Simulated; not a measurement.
# TlRh4: a trial structure relaxed, part 2 of 4

The task: take a trial cell of TlRh4 to zero force and stress.

DFT PBE, scalar-relativistic, plane waves, PAW.

### 3 Coarse relaxation

input.yaml reads:

```yaml
crystal:
  lattice:
    - [-2.91277272, 2.91277272, 2.91277272]
    - [2.91277272, -2.91277272, 2.91277272]
    - [2.91277272, 2.91277272, -2.91277272]
  atoms:
    - { symbol: Tl, position: [0.0, 0.0, 0.0] }
    - { symbol: Rh, position: [0.0, 0.63058078, 0.0] }
    - { symbol: Rh, position: [0.36941922, 0.36941922, 0.36941922] }
    - { symbol: Rh, position: [0.0, 0.0, 0.63058078] }
    - { symbol: Rh, position: [0.63058078, 0.0, 0.0] }
basis:
  ecutwfc: 420
kpoints:
  mp_grid: { grid: [4, 4, 4] }
hamiltonian:
  xc: pbe
scf:
  occupations: { method: gaussian, width: 0.1 }
  lower_state_search: "off"
output:
  forces: true
  stress: true
  eigenvalues: true
relax:
  adjacent_minimum: "off"
  f_tol: 0.04
  max_steps: 70
  cell: { stress_tol: 0.4 }
```

Run with:

```bash
$ dft run input.yaml --threads 1 --pin off --max-ram 2560MiB --backend cpu --events-out ev --progress --plain --runs-dir out
```

Standard output:

```text
Warning: RAYON_NUM_THREADS=1 ignored (pool sized by the plan → 1); use --threads N
Engine: dft, x86_64-unknown-linux-gnu
Pseudopotentials: kind: paw
Pseudopotential: Tl, paw, valence charge 13, recommended cutoff 420 eV (normal), Tl.paw
Pseudopotential: Rh, paw, valence charge 17, recommended cutoff 420 eV (normal), Rh.paw
Functional definition: PBE
  parameter kappa = 0.804
  parameter beta = 0.06672455060314922
  exchange = pbe_x(kappa = kappa, mu = beta*pi^2/3)
  correlation = pbe_c(beta = beta)
Crystal: 5 atoms, lattice volume = 98.851 Å³
Basis set: ecut = 420 eV, 1961 PW (Γ), exchange–correlation on 72×72×72 points (8 copies of the dense FFT grid, shifted against one another)
Bands: 49, of which v1, the nominal top of the filled ones, is band 41 counted from 1 (40 counted from 0)
Symmetry: 24 space group operations
Space group: I-43m (ITA 217), of the structure as read, at distance tolerance 4.6e-5 Å
k-points: 8 of 64 (time reversal used)
Non-local potential: Tl, projectors of the file, l = 0: 2, l = 1: 2, l = 2: 2, l = 3: 1
Non-local potential: Rh, projectors of the file, l = 0: 3, l = 1: 2, l = 2: 2, l = 3: 1
PAW form: soft (Blöchl's): semilocal exchange-correlation on the pseudo side does not see the compensation charge
PAW one-centre angular grid: Tl, 590 points (default); XC on 64 Gauss nodes
PAW one-centre angular grid: Rh, 590 points (default); XC on 64 Gauss nodes
Initial density: superposition of atomic densities (neutral atoms: chi_scale 0, normalization atom), corrected by the library's trained network
Initial wavefunctions: pseudopotential atomic-orbital guess
Functional: x = pbe(κ = 0.804, μ = 0.2195149727645171), c = pbe(β = 0.06672455060314922)
SCF iter   1: F=—  HF=-37017.532821 eV  |F-HF|=—  |Δ(HF+E_count)|=         —  Δρ=3.40e-2  dr2=5.40e-1  ethr=1.77e-3  ⟨swp⟩=5.9  Hψ=1584  notcnv=0  defer=4
preconditioner: auto → LDOS  [metal: Δε(μ)=0.046 eV  Ē_g=8.683 eV  σ=0.100 eV  W_gap=0.25  n_scr=18 (ndim 8)  ℏωp=26.1 eV  f_vac=0.025  D(μ)=9.85/eV (n_scr^D=134)  β→1.0]
SCF iter   2: F=—  HF=-37017.498840 eV  |F-HF|=—  |Δ(HF+E_count)|=   3.40e-2  Δρ=2.70e-2  dr2=3.14e-1  ethr=6.67e-4  ⟨swp⟩=2.0  Hψ=798  notcnv=0  defer=18
SCF iter   3: F=—  HF=-37017.414969 eV  |F-HF|=—  |Δ(HF+E_count)|=   8.39e-2  Δρ=3.89e-3  dr2=1.36e-2  ethr=3.87e-4  ⟨swp⟩=2.9  Hψ=725  notcnv=0  defer=18
SCF iter   4: F=—  HF=-37017.413138 eV  |F-HF|=—  |Δ(HF+E_count)|=   1.83e-3  Δρ=1.81e-3  dr2=4.83e-3  ethr=1.68e-5  ⟨swp⟩=2.4  Hψ=547  notcnv=0  defer=18
SCF iter   5: F=—  HF=-37017.412461 eV  |F-HF|=—  |Δ(HF+E_count)|=   6.76e-4  Δρ=1.48e-3  dr2=2.13e-3  ethr=5.96e-6  ⟨swp⟩=1.8  Hψ=419  notcnv=0  defer=18
SCF iter   6: F=—  HF=-37017.411871 eV  |F-HF|=—  |Δ(HF+E_count)|=   5.91e-4  Δρ=2.99e-4  dr2=8.92e-5  ethr=2.63e-6  ⟨swp⟩=2.0  Hψ=566  notcnv=0  defer=18
SCF iter   7: F=—  HF=-37017.411844 eV  |F-HF|=—  |Δ(HF+E_count)|=   2.64e-5  Δρ=6.38e-5  dr2=3.17e-6  ethr=1.10e-7  ⟨swp⟩=2.0  Hψ=574  notcnv=0  defer=18
SCF iter   8: F=—  HF=-37017.411844 eV  |F-HF|=—  |Δ(HF+E_count)|=   8.10e-8  Δρ=1.89e-5  dr2=2.46e-7  ethr=3.92e-9  ⟨swp⟩=2.0  Hψ=667  notcnv=0  defer=18
SCF iter   9: F=-37017.411844 eV  HF=-37017.411844 eV  |F-HF|=6.56e-9  |Δ(HF+E_count)|=   1.49e-8  Δρ=4.45e-6  dr2=1.63e-8  ethr=1.23e-10  ⟨swp⟩=9.9  Hψ=1753  notcnv=0
SCF 1 converged in 9 iterations: F = -37017.411844 eV  dr2 = 1.63e-8
relax step   1: F+E_penalty+E_count = -37017.41184423 eV  Δ(F+E_penalty+E_count) = +0.000e0 eV  max|allowed force component| = 2.042e1 eV/Å  Δτ_max = 0.0000 Å  P = +127.202 GPa  Ω = 98.851 Å³  (9 SCF iters, dr2 threshold 1.00e-7 eV, accepted)
Crystal: 5 atoms, lattice volume = 104.739 Å³
Basis set: ecut = 420 eV, 2093 PW (Γ), exchange–correlation on 72×72×72 points (8 copies of the dense FFT grid, shifted against one another)
Initial density: handed on by an earlier stage of this run
Initial wavefunctions: those handed on with the density
iter 1 solved again at ethr=4.55e-4 eV; its pass at ethr=3.10e-3 eV (dr2=3.69e-1 eV) is discarded
SCF iter   1: F=—  HF=-37038.550751 eV  |F-HF|=—  |Δ(HF+E_count)|=         —  Δρ=4.12e-2  dr2=3.69e-1  ethr=4.55e-4  ⟨swp⟩=1.0  Hψ=1895  notcnv=0
preconditioner: auto → LDOS  [metal: Δε(μ)=0.038 eV  Ē_g=7.637 eV  σ=0.100 eV  W_gap=0.21  n_scr=42 (ndim 8)  ℏωp=25.4 eV  f_vac=0.028  D(μ)=8.38/eV (n_scr^D=86)  β→1.0]
SCF iter   2: F=—  HF=-37038.556146 eV  |F-HF|=—  |Δ(HF+E_count)|=   5.40e-3  Δρ=1.67e-2  dr2=1.69e-1  ethr=4.55e-4  ⟨swp⟩=2.4  Hψ=789  notcnv=0
SCF iter   3: F=—  HF=-37038.511393 eV  |F-HF|=—  |Δ(HF+E_count)|=   4.48e-2  Δρ=4.27e-3  dr2=1.21e-2  ethr=2.08e-4  ⟨swp⟩=2.5  Hψ=755  notcnv=0  defer=9
SCF iter   4: F=—  HF=-37038.508227 eV  |F-HF|=—  |Δ(HF+E_count)|=   3.17e-3  Δρ=1.65e-3  dr2=3.96e-3  ethr=1.49e-5  ⟨swp⟩=2.0  Hψ=590  notcnv=0  defer=9
SCF iter   5: F=—  HF=-37038.507613 eV  |F-HF|=—  |Δ(HF+E_count)|=   6.14e-4  Δρ=1.66e-3  dr2=1.21e-3  ethr=4.89e-6  ⟨swp⟩=2.8  Hψ=633  notcnv=0  defer=9
SCF iter   6: F=—  HF=-37038.507264 eV  |F-HF|=—  |Δ(HF+E_count)|=   3.49e-4  Δρ=2.81e-4  dr2=7.97e-5  ethr=1.49e-6  ⟨swp⟩=2.8  Hψ=685  notcnv=0  defer=9
SCF iter   7: F=—  HF=-37038.507248 eV  |F-HF|=—  |Δ(HF+E_count)|=   1.62e-5  Δρ=4.14e-5  dr2=1.28e-6  ethr=9.84e-8  ⟨swp⟩=2.0  Hψ=504  notcnv=0  defer=9
SCF iter   8: F=-37038.507248 eV  HF=-37038.507248 eV  |F-HF|=6.72e-8  |Δ(HF+E_count)|=   1.28e-7  Δρ=1.14e-5  dr2=1.32e-7  ethr=6.17e-10  ⟨swp⟩=7.5  Hψ=1533  notcnv=0
SCF 2 converged in 8 iterations: F = -37038.507248 eV  dr2 = 1.32e-7
relax step   2: F+E_penalty+E_count = -37038.50724770 eV  Δ(F+E_penalty+E_count) = -2.110e1 eV  max|allowed force component| = 8.052e0 eV/Å  Δτ_max = 0.1950 Å  P = +41.942 GPa  Ω = 104.739 Å³  energy of the carried Pulay correction = -6.986e-3 eV  (8 SCF iters, dr2 threshold 5.00e-7 eV, accepted)
Crystal: 5 atoms, lattice volume = 96.440 Å³
Basis set: ecut = 420 eV, 1865 PW (Γ), exchange–correlation on 72×72×72 points (8 copies of the dense FFT grid, shifted against one another)
iter 1 solved again at ethr=2.34e-4 eV; its pass at ethr=3.10e-3 eV (dr2=1.90e-1 eV) is discarded
SCF iter   1: F=—  HF=-37044.970975 eV  |F-HF|=—  |Δ(HF+E_count)|=         —  Δρ=3.45e-2  dr2=1.93e-1  ethr=2.34e-4  ⟨swp⟩=1.0  Hψ=1688  notcnv=0
preconditioner: auto → Kerker (q_TF=auto, 2.650 Å⁻¹)  [metal: Δε(μ)=0.089 eV  Ē_g=7.696 eV  σ=0.100 eV  W_gap=0.41  n_scr=18 (ndim 8)  ℏωp=26.5 eV  f_vac=0.010  D(μ)=6.60/eV (n_scr^D=78)]
SCF iter   2: F=—  HF=-37044.964261 eV  |F-HF|=—  |Δ(HF+E_count)|=   6.71e-3  Δρ=1.78e-2  dr2=5.50e-2  ethr=2.34e-4  ⟨swp⟩=1.0  Hψ=392  notcnv=0
SCF iter   3: F=—  HF=-37044.966454 eV  |F-HF|=—  |Δ(HF+E_count)|=   2.19e-3  Δρ=1.33e-3  dr2=7.87e-4  ethr=6.79e-5  ⟨swp⟩=2.1  Hψ=524  notcnv=0
SCF iter   4: F=—  HF=-37044.966686 eV  |F-HF|=—  |Δ(HF+E_count)|=   2.32e-4  Δρ=3.97e-4  dr2=1.88e-4  ethr=9.72e-7  ⟨swp⟩=2.0  Hψ=541  notcnv=0
SCF iter   5: F=—  HF=-37044.966699 eV  |F-HF|=—  |Δ(HF+E_count)|=   1.29e-5  Δρ=1.51e-4  dr2=3.80e-5  ethr=2.32e-7  ⟨swp⟩=1.2  Hψ=413  notcnv=0
SCF iter   6: F=—  HF=-37044.966701 eV  |F-HF|=—  |Δ(HF+E_count)|=   2.47e-6  Δρ=8.34e-5  dr2=3.25e-6  ethr=4.69e-8  ⟨swp⟩=2.1  Hψ=510  notcnv=0
SCF iter   7: F=-37044.966702 eV  HF=-37044.966702 eV  |F-HF|=1.18e-7  |Δ(HF+E_count)|=   5.54e-7  Δρ=2.91e-5  dr2=3.68e-7  ethr=6.17e-10  ⟨swp⟩=5.5  Hψ=1478  notcnv=0
SCF 3 converged in 7 iterations: F = -37044.966702 eV  dr2 = 3.68e-7
relax step   3: F+E_penalty+E_count = -37044.96670191 eV  Δ(F+E_penalty+E_count) = -6.459e0 eV  max|allowed force component| = 4.258e0 eV/Å  Δτ_max = 0.1945 Å  P = +25.925 GPa  Ω = 96.440 Å³  energy of the carried Pulay correction = +2.982e-3 eV  (7 SCF iters, dr2 threshold 5.00e-7 eV, accepted)
Crystal: 5 atoms, lattice volume = 93.382 Å³
iter 1 solved again at ethr=2.45e-4 eV; its pass at ethr=3.10e-3 eV (dr2=1.98e-1 eV) is discarded
SCF iter   1: F=—  HF=-37047.899224 eV  |F-HF|=—  |Δ(HF+E_count)|=         —  Δρ=3.16e-2  dr2=1.99e-1  ethr=2.45e-4  ⟨swp⟩=1.1  Hψ=1897  notcnv=0
preconditioner: auto → Kerker (q_TF=auto, 2.664 Å⁻¹)  [metal: Δε(μ)=0.067 eV  Ē_g=7.699 eV  σ=0.100 eV  W_gap=0.36  n_scr=18 (ndim 8)  ℏωp=26.9 eV  f_vac=0.007  D(μ)=7.96/eV (n_scr^D=86)]
SCF iter   2: F=—  HF=-37047.887283 eV  |F-HF|=—  |Δ(HF+E_count)|=   1.19e-2  Δρ=1.64e-2  dr2=5.72e-2  ethr=2.45e-4  ⟨swp⟩=1.0  Hψ=392  notcnv=0
SCF iter   3: F=—  HF=-37047.887375 eV  |F-HF|=—  |Δ(HF+E_count)|=   9.27e-5  Δρ=1.77e-3  dr2=1.07e-3  ethr=7.06e-5  ⟨swp⟩=2.0  Hψ=523  notcnv=0
SCF iter   4: F=—  HF=-37047.887445 eV  |F-HF|=—  |Δ(HF+E_count)|=   6.95e-5  Δρ=3.43e-4  dr2=6.94e-5  ethr=1.32e-6  ⟨swp⟩=2.4  Hψ=637  notcnv=0
SCF iter   5: F=—  HF=-37047.887470 eV  |F-HF|=—  |Δ(HF+E_count)|=   2.56e-5  Δρ=1.56e-4  dr2=2.04e-5  ethr=8.57e-8  ⟨swp⟩=1.0  Hψ=392  notcnv=0
SCF iter   6: F=—  HF=-37047.887476 eV  |F-HF|=—  |Δ(HF+E_count)|=   5.54e-6  Δρ=7.24e-5  dr2=2.28e-6  ethr=2.51e-8  ⟨swp⟩=2.0  Hψ=530  notcnv=0
SCF iter   7: F=-37047.887476 eV  HF=-37047.887476 eV  |F-HF|=3.35e-8  |Δ(HF+E_count)|=   4.81e-7  Δρ=2.10e-5  dr2=3.09e-7  ethr=6.17e-10  ⟨swp⟩=5.1  Hψ=1465  notcnv=0
SCF 4 converged in 7 iterations: F = -37047.887476 eV  dr2 = 3.09e-7
relax step   4: F+E_penalty+E_count = -37047.88747637 eV  Δ(F+E_penalty+E_count) = -2.921e0 eV  max|allowed force component| = 1.519e0 eV/Å  Δτ_max = 0.1716 Å  P = +17.322 GPa  Ω = 93.382 Å³  energy of the carried Pulay correction = +6.871e-3 eV  (7 SCF iters, dr2 threshold 5.00e-7 eV, accepted)
Crystal: 5 atoms, lattice volume = 102.991 Å³
Basis set: ecut = 420 eV, 1985 PW (Γ), exchange–correlation on 72×72×72 points (8 copies of the dense FFT grid, shifted against one another)
iter 1 solved again at ethr=1.28e-4 eV; its pass at ethr=3.10e-3 eV (dr2=1.04e-1 eV) is discarded
SCF iter   1: F=—  HF=-37048.820666 eV  |F-HF|=—  |Δ(HF+E_count)|=         —  Δρ=1.93e-2  dr2=1.10e-1  ethr=1.28e-4  ⟨swp⟩=1.1  Hψ=1617  notcnv=0
preconditioner: auto → LDOS  [metal: Δε(μ)=0.045 eV  Ē_g=7.069 eV  σ=0.100 eV  W_gap=0.25  n_scr=42 (ndim 8)  ℏωp=25.6 eV  f_vac=0.018  D(μ)=10.73/eV (n_scr^D=140)  β→1.0]
SCF iter   2: F=—  HF=-37048.821855 eV  |F-HF|=—  |Δ(HF+E_count)|=   1.19e-3  Δρ=7.59e-3  dr2=3.81e-2  ethr=1.28e-4  ⟨swp⟩=2.4  Hψ=741  notcnv=0
SCF iter   3: F=—  HF=-37048.812259 eV  |F-HF|=—  |Δ(HF+E_count)|=   9.60e-3  Δρ=1.92e-3  dr2=2.29e-3  ethr=4.71e-5  ⟨swp⟩=2.2  Hψ=709  notcnv=0
SCF iter   4: F=—  HF=-37048.811759 eV  |F-HF|=—  |Δ(HF+E_count)|=   5.00e-4  Δρ=3.45e-4  dr2=7.16e-5  ethr=2.83e-6  ⟨swp⟩=2.8  Hψ=744  notcnv=0
SCF iter   5: F=—  HF=-37048.811745 eV  |F-HF|=—  |Δ(HF+E_count)|=   1.40e-5  Δρ=8.14e-5  dr2=3.14e-6  ethr=8.83e-8  ⟨swp⟩=2.0  Hψ=592  notcnv=0
SCF iter   6: F=-37048.811748 eV  HF=-37048.811748 eV  |F-HF|=1.62e-8  |Δ(HF+E_count)|=   2.91e-6  Δρ=1.76e-5  dr2=2.69e-7  ethr=6.17e-10  ⟨swp⟩=6.8  Hψ=1560  notcnv=0
SCF 5 converged in 6 iterations: F = -37048.811748 eV  dr2 = 2.69e-7
relax step   5: F+E_penalty+E_count = -37048.81174825 eV  Δ(F+E_penalty+E_count) = -9.243e-1 eV  max|allowed force component| = 2.205e-2 eV/Å  Δτ_max = 0.0997 Å  P = +0.793 GPa  Ω = 102.991 Å³  energy of the carried Pulay correction = -4.955e-3 eV  (6 SCF iters, dr2 threshold 5.00e-7 eV, accepted)
Crystal: 5 atoms, lattice volume = 103.804 Å³
iter 1 solved again at ethr=5.17e-7 eV; its pass at ethr=3.10e-3 eV (dr2=4.19e-4 eV) is discarded
SCF iter   1: F=—  HF=-37048.812880 eV  |F-HF|=—  |Δ(HF+E_count)|=         —  Δρ=8.32e-4  dr2=6.51e-4  ethr=5.17e-7  ⟨swp⟩=2.0  Hψ=1557  notcnv=0
preconditioner: auto → LDOS  [metal: Δε(μ)=0.063 eV  Ē_g=7.023 eV  σ=0.100 eV  W_gap=0.34  n_scr=42 (ndim 8)  ℏωp=25.5 eV  f_vac=0.016  D(μ)=10.68/eV (n_scr^D=140)  β→1.0]
SCF iter   2: F=—  HF=-37048.812817 eV  |F-HF|=—  |Δ(HF+E_count)|=   6.37e-5  Δρ=6.27e-4  dr2=3.19e-4  ethr=5.17e-7  ⟨swp⟩=2.0  Hψ=691  notcnv=0
SCF iter   3: F=—  HF=-37048.812755 eV  |F-HF|=—  |Δ(HF+E_count)|=   6.21e-5  Δρ=9.07e-5  dr2=7.74e-6  ethr=3.94e-7  ⟨swp⟩=3.0  Hψ=792  notcnv=0
SCF iter   4: F=-37048.812754 eV  HF=-37048.812754 eV  |F-HF|=9.33e-8  |Δ(HF+E_count)|=   6.70e-7  Δρ=1.93e-5  dr2=2.69e-7  ethr=6.17e-10  ⟨swp⟩=3.0  Hψ=1419  notcnv=0
SCF 6 converged in 4 iterations: F = -37048.812754 eV  dr2 = 2.69e-7
relax step   6: F+E_penalty+E_count = -37048.81275377 eV  Δ(F+E_penalty+E_count) = -1.006e-3 eV  max|allowed force component| = 3.649e-4 eV/Å  Δτ_max = 0.0020 Å  P = -0.075 GPa  Ω = 103.804 Å³  energy of the carried Pulay correction = -5.903e-3 eV  (4 SCF iters, dr2 threshold 5.00e-7 eV, accepted)
Initial wavefunctions: pseudopotential atomic-orbital guess (no wavefunctions were taken with the density)
iter 1 solved again at ethr=3.11e-7 eV; its pass at ethr=3.10e-3 eV (dr2=2.52e-4 eV) is discarded
SCF iter   1: F=—  HF=-37048.814153 eV  |F-HF|=—  |Δ(HF+E_count)|=         —  Δρ=3.39e-4  dr2=4.91e-6  ethr=3.11e-7  ⟨swp⟩=3.0  Hψ=2222  notcnv=0
preconditioner: auto → LDOS  [metal: Δε(μ)=0.064 eV  Ē_g=7.023 eV  σ=0.100 eV  W_gap=0.35  n_scr=42 (ndim 8)  ℏωp=25.5 eV  f_vac=0.016  D(μ)=10.65/eV (n_scr^D=140)  β→1.0]
SCF iter   2: F=—  HF=-37048.815280 eV  |F-HF|=—  |Δ(HF+E_count)|=   1.13e-3  Δρ=4.14e-5  dr2=8.23e-7  ethr=6.06e-9  ⟨swp⟩=2.0  Hψ=711  notcnv=0
SCF iter   3: F=—  HF=-37048.815280 eV  |F-HF|=—  |Δ(HF+E_count)|=   3.95e-7  Δρ=2.40e-5  dr2=2.93e-7  ethr=1.02e-9  ⟨swp⟩=2.1  Hψ=699  notcnv=0
SCF iter   4: F=—  HF=-37048.815280 eV  |F-HF|=—  |Δ(HF+E_count)|=   1.75e-7  Δρ=4.24e-6  dr2=1.26e-8  ethr=3.62e-10  ⟨swp⟩=2.4  Hψ=681  notcnv=0
SCF iter   5: F=-37048.815280 eV  HF=-37048.815280 eV  |F-HF|=1.46e-11  |Δ(HF+E_count)|=   1.30e-8  Δρ=1.45e-6  dr2=7.32e-10  ethr=3.95e-12  ⟨swp⟩=4.5  Hψ=1304  notcnv=0
SCF 7 converged in 5 iterations: F = -37048.815280 eV  dr2 = 7.32e-10
relax step   7: F+E_penalty+E_count = -37048.81528026 eV  Δ(F+E_penalty+E_count) = -2.526e-3 eV  max|allowed force component| = 3.862e-4 eV/Å  Δτ_max = 0.0000 Å  P = -0.189 GPa  Ω = 103.804 Å³  stress off target by 1.89e-1 GPa  SCF on the basis re-selected at this cell (its energy is not comparable with the rows above)  (5 SCF iters)
basis re-selected at this cell: Δ(F+E_penalty+E_count) = -2.526e-3 eV, ΔP = -0.115 GPa vs the last step (what re-selecting the basis moved, of the pressure what is left beyond the Pulay correction that the steps carried, after the strain that the cell walked since its last selection, with what the two solves' SCF thresholds leave and, on support functions, any second-order correction that the steps lacked; it is no measure of the basis error at this ecutwfc). This SCF's stress stands 1.89e-1 GPa from its target on what of the cell is left free (relax.cell.stress_tol is 4.00e-1 GPa) and its largest allowed force component is 3.86e-4 eV/Å (relax.f_tol is 4.00e-2 eV/Å): within both
SCF converged after 5 iterations
Free energy (F): -37048.815280 eV
Harris-Foulkes:  -37048.815280 eV  (|F-HF|=1.46e-11)
Internal energy: -37048.762070 eV  (E = F + TS)
E sigma→0 (E₀):  -37048.788675 eV
Entropy (-TS):   -0.053211 eV (-10.642 meV/atom)
Fermi energy:    12.993448 eV
--- Per-component energies (eV) ---
  E_band       = -847.585899
  E_kinetic    = 2630.354349
  E_local      = -9814.834606  (includes V_loc(G=0)·N_el)
  E_nonlocal   = 1752.888906
  E_hartree    = 3601.779616
  E_xc         = -1109.709181
  E_vxc        = -1244.879378  (∫ρ·V_xc dr)
  E_paw        = -24523.154455  (= ΣΔE_a)
  E_vpaw       = -1374.677596  (= ΣTr[D̂ρ^β])
  E_aug_tail   = 0.003689  (compensation charges beyond the density's cutoff)
  E_ewald      = -9586.090388
  E_smearing   = -0.053211  (= −TS)
  E_closure    = -0.000000  (closes the sum)
  Σ components = -37048.815280   (vs F -37048.815280, Δ=0.00e0)
--- Forces (eV/Å), atoms counted from 1 ---
  atom   1  Tl    -0.00000000    -0.00000000    -0.00000000
  atom   2  Rh    -0.00038618     0.00038618    -0.00038618
  atom   3  Rh     0.00038618     0.00038618     0.00038618
  atom   4  Rh    -0.00038618    -0.00038618     0.00038618
  atom   5  Rh     0.00038618    -0.00038618    -0.00038618
  max |Σ_I F_I| component: 2.17e-19 eV/Å
--- Stress (GPa, compression-positive) ---
       -0.189300      -0.000000      -0.000000
        0.000000      -0.189300       0.000000
       -0.000000      -0.000000      -0.189300
  P = ⅓ Tr σ = -0.1893 GPa (-1.893 kbar)
--- Band table (eV; the first three rows and the last of 8) ---
  k-point 0: bands = ["-64.5796", "-64.5584", "-64.5584", "-64.5584", "-32.6672", "-32.6672", "-32.6672", "-32.5388", "-32.4843", "-32.4843", "-32.4843", "-32.3848", "-32.3848", "-32.3848", "-32.3339", "-32.3339", "1.2490", "1.2490", "1.2490", "1.6509", "1.6509", "4.1065", "9.5055", "10.3077", "10.3077", "10.3898", "10.3898", "10.9375", "10.9375", "10.9375", "12.3706", "12.3706", "12.3706", "12.5994", "12.5994", "12.5994", "13.1665", "13.1665", "13.1665", "13.8677", "13.8677", "13.8677", "14.0771", "14.0771", "14.0771", "17.3750", "17.3750", "17.3750", "19.2761"]
  k-point 1: bands = ["-64.5764", "-64.5614", "-64.5584", "-64.5583", "-32.6665", "-32.6626", "-32.6481", "-32.5570", "-32.4754", "-32.4749", "-32.4622", "-32.4001", "-32.3992", "-32.3787", "-32.3558", "-32.3430", "1.2680", "1.3343", "1.4284", "1.6896", "1.6919", "4.5944", "9.8281", "10.2869", "10.3725", "10.5231", "10.6017", "10.7680", "10.8801", "11.1526", "11.3631", "11.5281", "11.8619", "12.2687", "12.3917", "12.5542", "12.6606", "12.6798", "12.9021", "13.0612", "13.1935", "13.2788", "13.5186", "15.1740", "15.4829", "16.5503", "17.3162", "18.2406", "20.3097"]
  k-point 2: bands = ["-64.5690", "-64.5687", "-64.5584", "-64.5583", "-32.6657", "-32.6580", "-32.6037", "-32.6003", "-32.4593", "-32.4582", "-32.4223", "-32.4209", "-32.4096", "-32.4081", "-32.3625", "-32.3621", "1.2872", "1.4102", "1.6235", "1.7318", "1.7338", "5.3400", "8.9884", "10.1553", "10.3379", "10.5522", "10.7094", "11.0056", "11.0938", "11.3262", "11.4890", "11.5716", "11.6302", "11.8423", "11.8665", "11.9761", "12.2845", "12.4782", "12.5410", "12.6637", "12.7372", "12.7952", "12.9550", "15.6072", "15.9670", "16.3479", "17.2739", "19.6952", "21.2824"]
  k-point 7: bands = ["-64.5686", "-64.5686", "-64.5686", "-64.5479", "-32.7221", "-32.6194", "-32.6194", "-32.6194", "-32.4989", "-32.4989", "-32.4088", "-32.4088", "-32.4088", "-32.3451", "-32.3451", "-32.3451", "1.6580", "1.6580", "1.6580", "1.7954", "1.7954", "6.6931", "8.7205", "8.7205", "8.7205", "10.2811", "10.2811", "10.2811", "10.6821", "10.6821", "10.6821", "11.7278", "11.7278", "11.7278", "12.2048", "12.2048", "12.2048", "12.5710", "13.2774", "13.2774", "13.9384", "13.9384", "13.9413", "13.9413", "15.7530", "15.7530", "15.7530", "21.3645", "21.3645"]
--- Relaxed structure (6 steps of the walk, 6 accepted, 1 SCFs on fresh bases) ---
  F+E_penalty+E_count = -37048.81528026 eV   max|allowed force component| = 3.862e-4 eV/Å   (the final SCF, on the basis selected at the relaxed cell)
  cell:  # Å, volume = 103.8038 Å³
    - [-2.960632035260345, 2.960632035260345, 2.960632035260345]
    - [2.960632035260345, -2.960632035260345, 2.960632035260345]
    - [2.960632035260345, 2.960632035260345, -2.960632035260345]
  atoms:
    - { symbol: Tl, position: [-2.374785307814033e-18, -1.1911148879318007e-18, -1.6601163750549478e-18] }
    - { symbol: Rh, position: [0.0, 0.5000069072509005, 0.0] }
    - { symbol: Rh, position: [0.4999930927490993, 0.49999309274909925, 0.4999930927490993] }
    - { symbol: Rh, position: [0.0, 0.0, 0.5000069072509005] }
    - { symbol: Rh, position: [0.5000069072509005, 0.0, 0.0] }
```

It took 25 s on 1 thread of Intel Xeon Platinum 8488C (Sapphire Rapids), shared host; peak memory 0.41 GiB.

The steps of the relaxation:

```csv
step,E - E(step 1) (eV/cell),largest force component (eV/Å),pressure (GPa),volume (Å³)
1,0.0000,20.4209,127.20,98.85
2,-21.0954,8.0524,41.94,104.74
3,-27.5549,4.2582,25.92,96.44
4,-30.4756,1.5195,17.32,93.38
5,-31.3999,0.0220,0.79,102.99
6,-31.4009,0.0004,-0.07,103.80
7,-31.4034,0.0004,-0.19,103.80
```

Step 1 is the start. Step 7 repeats the geometry before it on a plane-wave basis chosen anew for that cell, so its energy need not be comparable with the rows above.

Lengths and angles in the start's conventional setting:

|  | before | after | change |
| --- | --- | --- | --- |
| a (Å) | 5.826 | 5.921 | +1.6 % |
| b (Å) | 5.826 | 5.921 | +1.6 % |
| c (Å) | 5.826 | 5.921 | +1.6 % |
| volume (Å³/atom) | 19.77 | 20.76 | +5.0 % |
| shortest distance (Å) | 1.864 | 2.564 | +37.6 % |
| space group (0.01 Å) | I-43m | Im-3m | changed |

(Part 2 of 4 ends here.)
